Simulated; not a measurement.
**InH₂+ (singlet): one geometry, many settings at a displaced geometry (v1)**

What do other methods and options give for InH₂+ (singlet) at this geometry, and how long do they take?

Method: the settings change from run to run; program: unnamed code, Gaussian basis.

16 further runs of the same task are left out: 4 for a known fault of the program, 5 that didn't finish, 7 set aside as unsound or not needed.

### 1 The system

The geometry is a PBE0/def2-TZVP stationary point (not a proven minimum) with its atoms shifted at random (size 0.040 Å). No spin-orbit coupling is included. Elements past krypton take def2 core potentials.

3 atoms, charge 1, spin multiplicity 1.

Atoms are counted from 1 here; the program's logs count them from 0.

Bond lengths: In1–H2 1.677 Å, In1–H3 1.613 Å. Angles: H2–In1–H3 178.1°.

### 2 CCSDT on RHF/def2-SVPD

in.yaml reads:

```yaml
crystal:
  periodic: [false, false, false]
  atoms:
    - {symbol: In, position_ang: [-0.015433, -0.009008, 0.021640]}
    - {symbol: H, position_ang: [-0.016266, -0.025151, -1.654913]}
    - {symbol: H, position_ang: [0.031698, 0.034159, 1.633273]}
basis:
  gaussian: {orbitals: def2-SVPD}
total_charge: 1
magnetization: {spin_polarized: false}
correlation: {method: ccsdt, electrons: outside_noble_gas}
scf: {lower_state_search: light}
output: {forces: true}
```

Command:

```bash
> dft run in.yaml --threads 1 --pin off --events-out ev --progress --plain --max-ram 2393MiB
```

The program printed (excerpt; [...] marks lines left out):

```text
Functional definition: HF
  name "HF"
  cite "Fock, Z. Phys. 61, 126 (1930) doi:10.1007/BF01340294"
  parent pbe
[...]
987 factors; integrals over basis functions are off by at most 1.8e-7 eV
[...]
mean field -5172.59644632 eV, -190.0894132903 hartree, gradient 9.7e-7 eV, S^2 0.000000; 0 other end points of the search recorded, 0 dependent functions left out
9 core orbitals not correlated: weight in the atoms' cores, before any rotation towards them, 0.991 or more for the frozen orbitals, at most 0.006 for the correlated occupied ones
reference -5172.59644632 eV, -190.0894132903 hartree; 2, 2 occupied and 37, 37 virtual orbitals, 987 factors
second order -1.28573298 eV of doubles, -0.00000000 eV of singles
cycle   1  -1.57968762 eV  change   -2.9e-1 eV  update   4.7e-2
[...]
cycle  11  -1.74224098 eV  change   -1.4e-8 eV  update   1.6e-7
[...]
Total energy: -5174.33868730 eV, -190.1534394655 hartree
Atom 0 at    -0.015433    -0.009008     0.021640 Å, force     0.030655     0.008008    -1.102260 eV/Å
Atom 1 at    -0.016266    -0.025151    -1.654913 Å, force    -0.034444    -0.022871    -0.248141 eV/Å
Atom 2 at     0.031698     0.034159     1.633273 Å, force     0.003788     0.014863     1.350401 eV/Å
Dipole moment:    -0.009725    -0.005740     0.006775 e Å
```

Run time: 4.3 s. Hardware: 1 thread of Arm Neoverse V2, shared host.

From the report: correlation -1.7422 eV; T1 0.011; largest double amplitude 0.09.

### 3 CISD/def2-SVP

in.yaml reads:

```yaml
crystal:
  periodic: [false, false, false]
  atoms:
    - {symbol: In, position_ang: [-0.015433, -0.009008, 0.021640]}
    - {symbol: H, position_ang: [-0.016266, -0.025151, -1.654913]}
    - {symbol: H, position_ang: [0.031698, 0.034159, 1.633273]}
basis:
  gaussian: {orbitals: def2-SVP, point_charges: [{charge: 1.00, position_ang: [3.935, -0.471, -0.919]}]}
total_charge: 1
correlation: {active_space: {ras: {orbitals: [7, 0, 25], electrons: 14, max_holes: 2, max_particles: 2}, fixed_orbitals: true}}
scf: {lower_state_search: full}
```

Same command.

The program printed:

```text
Functional definition: HF
  name "HF"
  cite "Fock, Z. Phys. 61, 126 (1930) doi:10.1007/BF01340294"
  parent pbe
  exchange = exact_x
  correlation = 0
441 factors; integrals over basis functions are off by at most 5.0e-4 eV
mean field evaluation 1: about -5168.8086 eV, gradient 6.9e0 eV
mean field evaluation 2: about -5168.8118 eV, gradient 6.9e0 eV
mean field evaluation 4: about -5169.0747 eV, gradient 1.9e-1 eV
mean field evaluation 8: about -5169.0746 eV, gradient 3.0e-4 eV
mean field -5169.07457293 eV, -189.9599868305 hartree, gradient 1.6e-6 eV, S^2 0.000000; 0 other end points of the search recorded, 0 dependent functions left out
reference -5169.07457293 eV, -189.9599868305 hartree; 11, 11 occupied and 25, 25 virtual orbitals, 441 factors
state -5171.48655590 eV, -190.0486255699 hartree
Total energy: -5171.48655590 eV, -190.0486255699 hartree
```

Run time: 0.69 s. Hardware: 1 thread of Arm Neoverse V2, shared host.

From the report: 43,576 determinants.

### 4 MP2 on UHF/def2-SVPD

in.yaml reads:

```yaml
crystal:
  periodic: [false, false, false]
  atoms:
    - {symbol: In, position_ang: [-0.015433, -0.009008, 0.021640]}
    - {symbol: H, position_ang: [-0.016266, -0.025151, -1.654913]}
    - {symbol: H, position_ang: [0.031698, 0.034159, 1.633273]}
basis:
  gaussian: {orbitals: def2-SVPD}
total_charge: 1
magnetization: {spin_polarized: true, initial_magnetization: 0}
correlation: {method: mp2, electrons: outside_noble_gas}
```

The command is unchanged.

The program printed:

```text
Functional definition: HF
  name "HF"
  cite "Fock, Z. Phys. 61, 126 (1930) doi:10.1007/BF01340294"
  parent pbe
  exchange = exact_x
  correlation = 0
584 factors; integrals over basis functions are off by at most 3.1e-4 eV
mean field evaluation 1: about -5172.3244 eV, gradient 4.9e0 eV
mean field evaluation 2: about -5172.3290 eV, gradient 4.9e0 eV
mean field evaluation 4: about -5172.5962 eV, gradient 1.5e-1 eV
mean field evaluation 8: about -5172.5964 eV, gradient 9.8e-7 eV
mean field -5172.59640080 eV, -190.0894116177 hartree, gradient 1.1e-6 eV, S^2 0.000000; 0 other end points of the search recorded, 0 dependent functions left out
9 core orbitals not correlated: weight in the atoms' cores, before any rotation towards them, 0.991 or more for the frozen orbitals, at most 0.006 for the correlated occupied ones
reference -5172.59640080 eV, -190.0894116177 hartree; 2, 2 occupied and 37, 37 virtual orbitals, 584 factors
second order -1.28572206 eV of doubles, -0.00000000 eV of singles
Total energy: -5173.88212286 eV, -190.1366610318 hartree
```

Run time: 0.39 s. Hardware: 1 thread of Arm Neoverse V2, shared host.

From the report: ⟨S²⟩ of the determinant 0.000 (pure singlet: 0.00).

### 5 CCSDT/def2-TZVPP

in.yaml reads:

```yaml
crystal:
  periodic: [false, false, false]
  atoms:
    - {symbol: In, position_ang: [-0.015433, -0.009008, 0.021640]}
    - {symbol: H, position_ang: [-0.016266, -0.025151, -1.654913]}
    - {symbol: H, position_ang: [0.031698, 0.034159, 1.633273]}
basis:
  gaussian: {orbitals: def2-TZVPP}
total_charge: 1
magnetization: {spin_polarized: false}
hamiltonian: {xc: {name: B3LYP}}
correlation: {method: ccsdt, electrons: outside_noble_gas}
accuracy: high
output: {forces: true}
```

Launched as before.

The program printed (excerpt; [...] marks lines left out):

```text
Functional definition: B3LYP
  name "B3LYP"
  cite "Stephens, Devlin, Chabalowski & Frisch, J. Phys. Chem. 98, 11623 (1994) doi:10.1021/j100096a001"
  cite "Becke, Phys. Rev. A 38, 3098 (1988) doi:10.1103/PhysRevA.38.3098"
  cite "Lee, Yang & Parr, Phys. Rev. B 37, 785 (1988) doi:10.1103/PhysRevB.37.785"
  cite "Vosko, Wilk & Nusair, Can. J. Phys. 58, 1200 (1980) doi:10.1139/p80-159"
[...]
1351 factors; integrals over basis functions are off by at most 2.9e-9 eV
[...]
mean field -5200.09244142 eV, -191.0998724728 hartree, gradient 4.6e-9 eV, S^2 0.000000; 0 other end points of the search recorded, 0 dependent functions left out
9 core orbitals not correlated: weight in the atoms' cores, before any rotation towards them, 0.988 or more for the frozen orbitals, at most 0.007 for the correlated occupied ones
reference -5172.40811973 eV, -190.0824924158 hartree; 2, 2 occupied and 67, 67 virtual orbitals, 1351 factors
second order -1.57470769 eV of doubles, -0.19116037 eV of singles
cycle   1  -2.02414653 eV  change   -2.6e-1 eV  update   4.6e-2
[...]
cycle  18  -2.18118306 eV  change  -7.4e-11 eV  update  4.4e-10
[...]
Total energy: -5174.58930279 eV, -190.1626494150 hartree
Atom 0 at    -0.015433    -0.009008     0.021640 Å, force     0.034079     0.009963    -1.111771 eV/Å
Atom 1 at    -0.016266    -0.025151    -1.654913 Å, force    -0.034965    -0.022355    -0.159503 eV/Å
Atom 2 at     0.031698     0.034159     1.633273 Å, force     0.000886     0.012392     1.271274 eV/Å
Dipole moment:    -0.009630    -0.005690     0.006155 e Å
```

It took 95 s on 1 thread of Arm Neoverse V2, shared host; peak memory 0.69 GiB.

From the report: correlation -2.1812 eV; T1 0.034; largest double amplitude 0.09. The orbitals are Kohn-Sham ones, so correlation energy and T1 don't compare with those on Hartree-Fock orbitals.

### 6 All runs side by side

Where basis and cores are those of an earlier FCI/def2-TZVPP run (-5174.7415 eV), and the state is the same kind, the miss against it is given.

```csv
level,correlated,functions,energy (eV),from FCI (meV),time
CCSDT on RHF/def2-SVPD,outside noble gas,48,-5174.3387,,4.3 s
CISD/def2-SVP (beside a point charge),valence,36,-5171.4866,,0.69 s
MP2 on UHF/def2-SVPD,outside noble gas,48,-5173.8821,,0.39 s
CCSDT/def2-TZVPP (on B3LYP orbitals),outside noble gas,78,-5174.5893,152.2,95 s
```

### 7 Outcome

| quantity | value |
| --- | --- |
| runs | 4 |
| quickest | MP2 on UHF/def2-SVPD, 0.39 s |
| slowest | CCSDT/def2-TZVPP (on B3LYP orbitals), 95 s |

In words: Total energies in different bases, with other cores or another treatment of relativity can't be set against each other. CCSDT/def2-TZVPP (on B3LYP orbitals) took 244 times as long as MP2 on UHF/def2-SVPD; the jobs differ in more than the method. Cores frozen from Kohn-Sham orbitals shift the total energy.
